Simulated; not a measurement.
**AsNH2+ (doublet): one geometry, many settings**

Aim: run AsNH2+ (doublet) at one geometry under a spread of methods and options, and see what each costs and gives.

The runs use an electronic-structure code, Gaussian basis; the settings change from run to run.

18 further runs of the same task are left out: 1 for a mislabelled method, 5 that didn't finish, 12 set aside as unsound or not needed.

## 1. What is computed

The geometry is a PBE0/def2-TZVP stationary point (not a proven minimum) of the parent state, kept for this charge and spin. No spin-orbit coupling is included. The filled d shell of As may be among the frozen orbitals whatever the setting's name suggests; the logs give the count.

4 atoms, charge 1, spin multiplicity 2.

Atoms are counted from 1 here; the program's logs count them from 0.

Bond lengths: N1–As2 1.638 Å, As2–H3 1.521 Å, As2–H4 1.521 Å. Angles: N1–As2–H3 127.9°, N1–As2–H4 127.9°, H3–As2–H4 104.3°.

## 2. CASSCF(7,5)/STO-3G

in.yaml

```yaml
crystal:
  periodic: [false, false, false]
  atoms:
    - {symbol: N, position_ang: [0.000000, 0.000000, 1.406167]}
    - {symbol: As, position_ang: [0.000000, 0.000000, -0.231535]}
    - {symbol: H, position_ang: [0.000000, -1.200353, -1.165136]}
    - {symbol: H, position_ang: [0.000000, 1.200353, -1.165136]}
basis:
  gaussian: {orbitals: STO-3G}
total_charge: 1
magnetization: {spin_polarized: false, initial_magnetization: 1}
correlation: {active_space: {window: {electrons: 7, orbitals: 5}}}
```

On the command line:

```sh
dft run in.yaml --threads 1 --pin off --events-out ev --progress --plain --max-ram 2393MiB
```

Output:

```text
Functional definition: HF
  name "HF"
  cite "Fock, Z. Phys. 61, 126 (1930) doi:10.1007/BF01340294"
  parent pbe
  exchange = exact_x
  correlation = 0
275 factors; integrals over basis functions are off by at most 2.0e-5 eV
mean field evaluation 1: about -61594.6679 eV, gradient 3.7e1 eV
mean field evaluation 2: about -61594.6905 eV, gradient 3.7e1 eV
mean field evaluation 4: about -61601.7712 eV, gradient 3.6e0 eV
mean field evaluation 8: about -61601.9633 eV, gradient 7.4e-2 eV
mean field evaluation 16: about -61595.7442 eV, gradient 8.9e0 eV
mean field evaluation 32: about -61601.9610 eV, gradient 1.1e-2 eV
mean field -61601.96103612 eV, -2263.8303127683 hartree, gradient 7.5e-7 eV, S^2 0.750000; 5 other end points of the search recorded, 0 dependent functions left out
reference -61601.96103612 eV, -2263.8303127683 hartree; 21, 20 occupied and 4, 5 virtual orbitals, 275 factors
state -61603.70265044 eV, -2263.8943159144 hartree
Total energy: -61603.70265044 eV, -2263.8943159144 hartree
```

It took 0.69 s on 1 thread of Arm Neoverse V1, shared host.

From the report: 50 determinants; active occupations 2.00, 1.99, 1.78, 1.00, 0.22.

## 3. CASCI(3,2)/6-31G

in.yaml: that of step 2 with these lines changed.

```diff
@@ -8,5 +8,7 @@
 basis:
-  gaussian: {orbitals: STO-3G}
+  gaussian: {orbitals: 6-31G}
 total_charge: 1
 magnetization: {spin_polarized: false, initial_magnetization: 1}
-correlation: {active_space: {window: {electrons: 7, orbitals: 5}}}
+correlation: {active_space: {window: {electrons: 3, orbitals: 2}, fixed_orbitals: true, states: [{multiplicity: 2, weights: [1, 0.5]}], root: 1}}
+scf: {lower_state_search: off}
+output: {forces: true}
```

The command is unchanged.

Output, shortened:

```text
Functional definition: HF
  name "HF"
  cite "Fock, Z. Phys. 61, 126 (1930) doi:10.1007/BF01340294"
  parent pbe
[...]
778 factors; integrals over basis functions are off by at most 4.9e-8 eV
[...]
mean field -62285.72378121 eV, -2288.9581301795 hartree, gradient 6.3e-6 eV, S^2 0.750000; 0 other end points of the search recorded, 0 dependent functions left out
reference -62285.72378121 eV, -2288.9581301795 hartree; 21, 20 occupied and 21, 22 virtual orbitals, 778 factors
state -62285.72378121 eV, -2288.9581301795 hartree
state -62282.75355478 eV, -2288.8489763717 hartree
[...]
Total energy: -62282.75355478 eV, -2288.8489763717 hartree
Atom 0 at     0.000000     0.000000     1.406167 Å, force    -0.000000     0.000000     4.887528 eV/Å
Atom 1 at     0.000000     0.000000    -0.231535 Å, force     0.000000    -0.000000    -5.702597 eV/Å
Atom 2 at     0.000000    -1.200353    -1.165136 Å, force     0.000000     0.182553     0.407534 eV/Å
Atom 3 at     0.000000     1.200353    -1.165136 Å, force    -0.000000    -0.182553     0.407534 eV/Å
Dipole moment:    -0.000000     0.000000    -1.161172 e Å
Checks for a lower state left out: starts, cluster_reference, orbital_swaps, neighbouring_geometries, increment
```

Wall time 1.7 s (1 thread of Arm Neoverse V1, shared host).

From the report: 1 determinant; active occupations (of the averaged states) 1.67, 1.33.

## 4. CCSD(T) on ROHF/STO-3G

in.yaml

```yaml
crystal:
  periodic: [false, false, false]
  atoms:
    - {symbol: N, position_ang: [0.000000, 0.000000, 1.406167]}
    - {symbol: As, position_ang: [0.000000, 0.000000, -0.231535]}
    - {symbol: H, position_ang: [0.000000, -1.200353, -1.165136]}
    - {symbol: H, position_ang: [0.000000, 1.200353, -1.165136]}
basis:
  gaussian: {orbitals: STO-3G}
total_charge: 1
magnetization: {spin_polarized: false, initial_magnetization: 1}
correlation: {method: ccsd_t, electrons: outside_noble_gas, diis_vectors: 4}
scf: {lower_state_search: full}
```

The command is unchanged.

Output, shortened:

```text
Functional definition: HF
  name "HF"
  cite "Fock, Z. Phys. 61, 126 (1930) doi:10.1007/BF01340294"
  parent pbe
[...]
275 factors; integrals over basis functions are off by at most 2.0e-5 eV
[...]
mean field -61601.96103612 eV, -2263.8303127683 hartree, gradient 6.6e-7 eV, S^2 0.750000; 13 other end points of the search recorded, 0 dependent functions left out
[...]
determinant -61601.96103612 eV, -2263.8303127683 hartree, with singles and doubles -61605.85531898 eV, -2263.9734250239 hartree
determinant -61599.49263512 eV, -2263.7396007051 hartree, with singles and doubles -61602.27722400 eV, -2263.8419324587 hartree
determinant -61598.92125200 eV, -2263.7186027626 hartree, with singles and doubles -61602.72105061 eV, -2263.8582427860 hartree
determinant -61598.79646386 eV, -2263.7140168828 hartree, with singles and doubles -61601.60700442 eV, -2263.8173023434 hartree
determinant -61601.94613352 eV, -2263.8297651082 hartree, with singles and doubles -61605.85299113 eV, -2263.9733394771 hartree
determinant -61601.94613352 eV, -2263.8297651082 hartree, with singles and doubles -61605.86921941 eV, -2263.9739358552 hartree
determinant -61601.96103612 eV, -2263.8303127683 hartree, with singles and doubles -61605.87145658 eV, -2263.9740180699 hartree
unrestricted determinant -61603.09256641 eV, -2263.8718957397 hartree, S^2 1.4367
15 core orbitals not correlated: weight in the atoms' cores, before any rotation towards them, 0.904 or more for the frozen orbitals, at most 0.088 for the correlated occupied ones
reference -61601.96103612 eV, -2263.8303127683 hartree; 6, 5 occupied and 4, 5 virtual orbitals, 275 factors
second order -2.90238619 eV of doubles, -0.02538288 eV of singles
cycle   1  -3.91042087 eV  change   -4.1e-7 eV  update   2.0e-6
perturbative correction -0.06182303 eV, -0.0022719544 hartree
Total energy: -61605.93328002 eV, -2263.9762900393 hartree
```

It took 2 s on 1 thread of Arm Neoverse V1, shared host.

From the report: correlation -3.9722 eV; T1 0.032; largest double amplitude 0.26.

## 5. CASSCF(9,5)/cc-pVDZ

in.yaml: that of step 4 with these lines changed.

```diff
@@ -8,6 +8,6 @@
 basis:
-  gaussian: {orbitals: STO-3G}
+  gaussian: {orbitals: cc-pVDZ}
 total_charge: 1
 magnetization: {spin_polarized: false, initial_magnetization: 1}
-correlation: {method: ccsd_t, electrons: outside_noble_gas, diis_vectors: 4}
-scf: {lower_state_search: full}
+correlation: {active_space: {window: {electrons: 9, orbitals: 5}}}
+output: {forces: true}
```

Same command.

Output, shortened:

```text
Functional definition: HF
  name "HF"
  cite "Fock, Z. Phys. 61, 126 (1930) doi:10.1007/BF01340294"
  parent pbe
[...]
551 factors; integrals over basis functions are off by at most 8.9e-4 eV
[...]
mean field -62296.02230345 eV, -2289.3365938912 hartree, gradient 6.5e-6 eV, S^2 0.750000; 4 other end points of the search recorded, 0 dependent functions left out
reference -62296.02230345 eV, -2289.3365938912 hartree; 21, 20 occupied and 30, 31 virtual orbitals, 551 factors
state -62296.02230345 eV, -2289.3365938912 hartree
[...]
Total energy: -62296.02230345 eV, -2289.3365938912 hartree
Atom 0 at     0.000000     0.000000     1.406167 Å, force    -0.000000     0.000000     1.339668 eV/Å
Atom 1 at     0.000000     0.000000    -0.231535 Å, force     0.000000    -0.000000    -3.296228 eV/Å
Atom 2 at     0.000000    -1.200353    -1.165136 Å, force     0.000000     0.139820     0.978280 eV/Å
Atom 3 at     0.000000     1.200353    -1.165136 Å, force    -0.000000    -0.139820     0.978280 eV/Å
Dipole moment:     0.000000    -0.000000    -0.760286 e Å
```

Wall time 6 s (1 thread of Arm Neoverse V1, shared host).

From the report: 5 determinants; active occupations 2.00, 2.00, 2.00, 2.00, 1.00. With so small a space the active step adds no correlation: the energy is the mean field's.

## 6. CASCI(5,4)/STO-3G

in.yaml: that of step 5 with these lines changed.

```diff
@@ -8,6 +8,7 @@
 basis:
-  gaussian: {orbitals: cc-pVDZ}
+  gaussian: {orbitals: STO-3G}
 total_charge: 1
 magnetization: {spin_polarized: false, initial_magnetization: 1}
-correlation: {active_space: {window: {electrons: 9, orbitals: 5}}}
+correlation: {active_space: {window: {electrons: 5, orbitals: 4}, fixed_orbitals: true}}
+scf: {lower_state_search: full}
 output: {forces: true}
```

Launched as before.

Output, shortened:

```text
Functional definition: HF
  name "HF"
  cite "Fock, Z. Phys. 61, 126 (1930) doi:10.1007/BF01340294"
  parent pbe
[...]
275 factors; integrals over basis functions are off by at most 2.0e-5 eV
[...]
mean field -61601.96103612 eV, -2263.8303127683 hartree, gradient 6.6e-7 eV, S^2 0.750000; 11 other end points of the search recorded, 0 dependent functions left out
reference -61601.96103612 eV, -2263.8303127683 hartree; 21, 20 occupied and 4, 5 virtual orbitals, 275 factors
state -61603.61752301 eV, -2263.8911875390 hartree
[...]
Total energy: -61603.61752301 eV, -2263.8911875390 hartree
Atom 0 at     0.000000     0.000000     1.406167 Å, force    -0.000000    -0.000000     5.504948 eV/Å
Atom 1 at     0.000000     0.000000    -0.231535 Å, force     0.000000     0.000000    -8.049906 eV/Å
Atom 2 at     0.000000    -1.200353    -1.165136 Å, force    -0.000000     0.459000     1.272479 eV/Å
Atom 3 at     0.000000     1.200353    -1.165136 Å, force     0.000000    -0.459000     1.272479 eV/Å
Dipole moment:    -0.000000     0.000000    -0.553500 e Å
```

Run time: 1.1 s. Hardware: 1 thread of Arm Neoverse V1, shared host.

From the report: 6 determinants; active occupations 2.00, 1.78, 1.00, 0.23.

## 7. CASCI(3,3)/6-31G

in.yaml: that of step 6 with these lines changed.

```diff
@@ -8,7 +8,6 @@
 basis:
-  gaussian: {orbitals: STO-3G}
+  gaussian: {orbitals: 6-31G}
 total_charge: 1
 magnetization: {spin_polarized: false, initial_magnetization: 1}
-correlation: {active_space: {window: {electrons: 5, orbitals: 4}, fixed_orbitals: true}}
-scf: {lower_state_search: full}
-output: {forces: true}
+correlation: {active_space: {window: {electrons: 3, orbitals: 3}, fixed_orbitals: true}}
+accuracy: high
```

The command is unchanged.

Output:

```text
Functional definition: HF
  name "HF"
  cite "Fock, Z. Phys. 61, 126 (1930) doi:10.1007/BF01340294"
  parent pbe
  exchange = exact_x
  correlation = 0
802 factors; integrals over basis functions are off by at most 4.7e-9 eV
mean field evaluation 1: about -62275.2986 eV, gradient 5.4e1 eV
mean field evaluation 2: about -62275.3613 eV, gradient 5.4e1 eV
mean field evaluation 4: about -62285.2523 eV, gradient 5.1e0 eV
mean field evaluation 8: about -62285.7098 eV, gradient 1.0e0 eV
mean field evaluation 16: about -62285.7238 eV, gradient 6.3e-6 eV
mean field evaluation 32: about -62276.4712 eV, gradient 1.5e1 eV
mean field evaluation 64: about -62283.2326 eV, gradient 1.6e0 eV
mean field evaluation 96: about -62278.8003 eV, gradient 4.0e1 eV
mean field -62285.72378124 eV, -2288.9581301808 hartree, gradient 8.7e-8 eV, S^2 0.750000; 7 other end points of the search recorded, 0 dependent functions left out
reference -62285.72378124 eV, -2288.9581301808 hartree; 21, 20 occupied and 21, 22 virtual orbitals, 802 factors
state -62286.82443351 eV, -2288.9985784056 hartree
Total energy: -62286.82443351 eV, -2288.9985784056 hartree
```

Wall time 2.3 s (1 thread of Arm Neoverse V1, shared host).

From the report: 5 determinants; active occupations 1.82, 1.00, 0.18.

## 8. NEVPT2(3,10)/cc-pVDZ

in.yaml: that of step 7 with these lines changed.

```diff
@@ -8,6 +8,7 @@
 basis:
-  gaussian: {orbitals: 6-31G}
+  gaussian: {orbitals: cc-pVDZ, point_charges: [{charge: 0.50, position_ang: [4.295, 0.227, -0.520]}]}
 total_charge: 1
 magnetization: {spin_polarized: false, initial_magnetization: 1}
-correlation: {active_space: {window: {electrons: 3, orbitals: 3}, fixed_orbitals: true}}
+correlation: {method: sc_nevpt2, electrons: outside_noble_gas, active_space: {window: {electrons: 3, orbitals: 10}, states: [{multiplicity: 2, weights: [1, 1]}], root: 1}}
 accuracy: high
+output: {forces: true}
```

Launched as before.

Output, shortened:

```text
Functional definition: HF
  name "HF"
  cite "Fock, Z. Phys. 61, 126 (1930) doi:10.1007/BF01340294"
  parent pbe
[...]
1075 factors; integrals over basis functions are off by at most 4.5e-9 eV
[...]
mean field -62294.36882803 eV, -2289.2758297903 hartree, gradient 2.1e-8 eV, S^2 0.750000; 3 other end points of the search recorded, 0 dependent functions left out
reference -62294.36882803 eV, -2289.2758297903 hartree; 21, 20 occupied and 30, 31 virtual orbitals, 1075 factors
state -62296.00541588 eV, -2289.3359732847 hartree
state -62293.70659630 eV, -2289.2514932233 hartree
state -62296.00541588 eV, -2289.3359732847 hartree; corrected -62301.10229540 eV, -2289.5232801521 hartree
state -62293.70659630 eV, -2289.2514932233 hartree; corrected -62298.76096930 eV, -2289.4372380050 hartree
[...]
Total energy: -62298.76096930 eV, -2289.4372380050 hartree
Atom 0 at     0.000000     0.000000     1.406167 Å, force     0.086749     0.006695     4.407357 eV/Å
Atom 1 at     0.000000     0.000000    -0.231535 Å, force    -0.538227    -0.006717    -5.017358 eV/Å
Atom 2 at     0.000000    -1.200353    -1.165136 Å, force     0.021551    -0.064311     0.296150 eV/Å
Atom 3 at     0.000000     1.200353    -1.165136 Å, force     0.023800     0.042240     0.317908 eV/Å
Dipole moment:    -0.051584     0.004596    -0.656794 e Å
```

Run time: 13 s. Hardware: 1 thread of Arm Neoverse V1, shared host.

From the report: 450 determinants; active occupations (of the averaged states) 1.44, 1.42, 0.11, 0.02, 0.00, 0.00, 0.00, 0.00, 0.00, 0.00.

## 9. CCSD on ROHF/def2-SVP

in.yaml

```yaml
crystal:
  periodic: [false, false, false]
  atoms:
    - {symbol: N, position_ang: [0.000000, 0.000000, 1.406167]}
    - {symbol: As, position_ang: [0.000000, 0.000000, -0.231535]}
    - {symbol: H, position_ang: [0.000000, -1.200353, -1.165136]}
    - {symbol: H, position_ang: [0.000000, 1.200353, -1.165136]}
basis:
  gaussian: {orbitals: def2-SVP}
total_charge: 1
magnetization: {spin_polarized: false, initial_magnetization: 1}
correlation: {method: ccsd, electrons: valence}
output: {forces: true}
```

Same command.

Output, shortened:

```text
Functional definition: HF
  name "HF"
  cite "Fock, Z. Phys. 61, 126 (1930) doi:10.1007/BF01340294"
  parent pbe
[...]
558 factors; integrals over basis functions are off by at most 1.2e-3 eV
[...]
mean field -62287.81062629 eV, -2289.0348203218 hartree, gradient 2.7e-6 eV, S^2 0.750000; 6 other end points of the search recorded, 0 dependent functions left out
[...]
determinant -62287.81062629 eV, -2289.0348203218 hartree, with singles and doubles -62298.59541562 eV, -2289.4311540196 hartree
determinant -62286.07793397 eV, -2288.9711450535 hartree, with singles and doubles -62296.36303666 eV, -2289.3491156057 hartree
determinant -62285.15178474 eV, -2288.9371096971 hartree, with singles and doubles -62296.02363882 eV, -2289.3366429651 hartree
determinant -62284.49292981 eV, -2288.9128972250 hartree, with singles and doubles -62294.73075079 eV, -2289.2891302064 hartree
[...]
10 core orbitals not correlated: weight in the atoms' cores, before any rotation towards them, 1.000 or more for the frozen orbitals, at most 0.000 for the correlated occupied ones
reference -62287.81062629 eV, -2289.0348203218 hartree; 11, 10 occupied and 35, 36 virtual orbitals, 558 factors
second order -10.17243051 eV of doubles, -0.07602248 eV of singles
cycle   1  -10.78758861 eV  change    1.0e-6 eV  update   1.9e-6
[...]
cycle   3  -10.78758965 eV  change   -1.2e-7 eV  update   6.1e-7
[...]
Total energy: -62298.59821594 eV, -2289.4312569294 hartree
Atom 0 at     0.000000     0.000000     1.406167 Å, force     0.000000     0.000000     3.002585 eV/Å
Atom 1 at     0.000000     0.000000    -0.231535 Å, force    -0.000000    -0.000000    -4.467582 eV/Å
Atom 2 at     0.000000    -1.200353    -1.165136 Å, force     0.000000     0.054037     0.732499 eV/Å
Atom 3 at     0.000000     1.200353    -1.165136 Å, force    -0.000000    -0.054037     0.732499 eV/Å
Dipole moment:    -0.000000     0.000000    -0.660227 e Å
```

Run time: 23 s. Hardware: 1 thread of Arm Neoverse V1, shared host.

From the report: correlation -10.7876 eV; T1 0.026; largest double amplitude 0.17.

## 10. CCSD on UHF/def2-SVP

in.yaml

```yaml
crystal:
  periodic: [false, false, false]
  atoms:
    - {symbol: N, position_ang: [0.000000, 0.000000, 1.406167]}
    - {symbol: As, position_ang: [0.000000, 0.000000, -0.231535]}
    - {symbol: H, position_ang: [0.000000, -1.200353, -1.165136]}
    - {symbol: H, position_ang: [0.000000, 1.200353, -1.165136]}
basis:
  gaussian: {orbitals: def2-SVP, point_charges: [{charge: -1.00, position_ang: [3.888, -0.797, 0.225]}]}
total_charge: 1
magnetization: {spin_polarized: true, initial_magnetization: 1}
correlation: {method: ccsd, electrons: outside_noble_gas, diis_vectors: 12}
accuracy: high
```

The command is unchanged.

Output, shortened:

```text
Functional definition: HF
  name "HF"
  cite "Fock, Z. Phys. 61, 126 (1930) doi:10.1007/BF01340294"
  parent pbe
[...]
1103 factors; integrals over basis functions are off by at most 4.5e-9 eV
[...]
mean field -62292.20366736 eV, -2289.1962616032 hartree, gradient 9.1e-8 eV, S^2 1.368990; 12 other end points of the search recorded, 0 dependent functions left out
determinant -62292.20366736 eV, -2289.1962616032 hartree, with singles and doubles -62299.05495091 eV, -2289.4480416298 hartree
determinant -62291.53345109 eV, -2289.1716316097 hartree, with singles and doubles -62299.00283469 eV, -2289.4461263940 hartree
determinant -62289.89687057 eV, -2289.1114883851 hartree, with singles and doubles -62297.00910424 eV, -2289.3728581514 hartree
determinant -62289.68212930 eV, -2289.1035967889 hartree, with singles and doubles -62295.76044315 eV, -2289.3269707029 hartree
[...]
determinant -62292.20366736 eV, -2289.1962616032 hartree, with singles and doubles -62299.08806319 eV, -2289.4492584836 hartree
determinant -62291.53345109 eV, -2289.1716316097 hartree, with singles and doubles -62299.03184824 eV, -2289.4471926225 hartree
determinant -62291.47245371 eV, -2289.1693899975 hartree, with singles and doubles -62299.07141372 eV, -2289.4486466268 hartree
determinant -62291.47245371 eV, -2289.1693899975 hartree, with singles and doubles -62299.07396743 eV, -2289.4487404740 hartree
15 core orbitals not correlated: weight in the atoms' cores, before any rotation towards them, 0.998 or more for the frozen orbitals, at most 0.002 for the correlated occupied ones
reference -62292.20366736 eV, -2289.1962616032 hartree; 6, 5 occupied and 35, 36 virtual orbitals, 1103 factors
second order -5.48384587 eV of doubles, -0.00000000 eV of singles
cycle   1  -6.88439583 eV  change   -2.5e-9 eV  update   3.0e-6
[...]
cycle  20  -6.88439749 eV  change   9.3e-10 eV  update  2.3e-10
Total energy: -62299.08806485 eV, -2289.4492585447 hartree
```

Run time: 26 s. Hardware: 1 thread of Arm Neoverse V1, shared host.

From the report: ⟨S²⟩ of the determinant 1.369 (pure doublet: 0.75); correlation -6.8844 eV; T1 0.075; largest double amplitude 0.15. The determinant is far from a pure spin state, so its energy mixes those of several spin states (harmless only where they are near-degenerate, as at dissociation).

## 11. The runs in one table

Where basis and cores are those of an earlier RCCSDT(Q)/cc-pVDZ run (-62304.0799 eV), and the state is the same kind, the miss against it is given.

```csv
level,correlated,functions,energy (eV),from RCCSDT(Q) (meV),time
"CASSCF(7,5)/STO-3G",,25,-61603.7027,,0.69 s
"CASCI(3,2)/6-31G (excited root 1 of an average)",,42,-62282.7536,,1.7 s
CCSD(T) on ROHF/STO-3G,outside noble gas,25,-61605.9333,,2 s
"CASSCF(9,5)/cc-pVDZ",,51,-62296.0223,8057.5,6 s
"CASCI(5,4)/STO-3G",,25,-61603.6175,,1.1 s
"CASCI(3,3)/6-31G",,42,-62286.8244,,2.3 s
"NEVPT2(3,10)/cc-pVDZ (excited root 1 of an average, beside a point charge)",outside noble gas,51,-62298.7610,,13 s
CCSD on ROHF/def2-SVP,valence,56,-62298.5982,,23 s
CCSD on UHF/def2-SVP (beside a point charge),outside noble gas,56,-62299.0881,,26 s
```

## 12. Results

| quantity | value |
| --- | --- |
| runs | 9 |
| quickest | CASSCF(7,5)/STO-3G, 0.69 s |
| slowest | CCSD on UHF/def2-SVP (beside a point charge), 26 s |

**Reading.** Total energies in different bases, with other cores or another treatment of relativity can't be set against each other. CCSD on UHF/def2-SVP (beside a point charge) took 38 times as long as CASSCF(7,5)/STO-3G; the jobs differ in more than the method. Hartree-Fock, CASSCF and CASCI lack dynamic correlation by design.
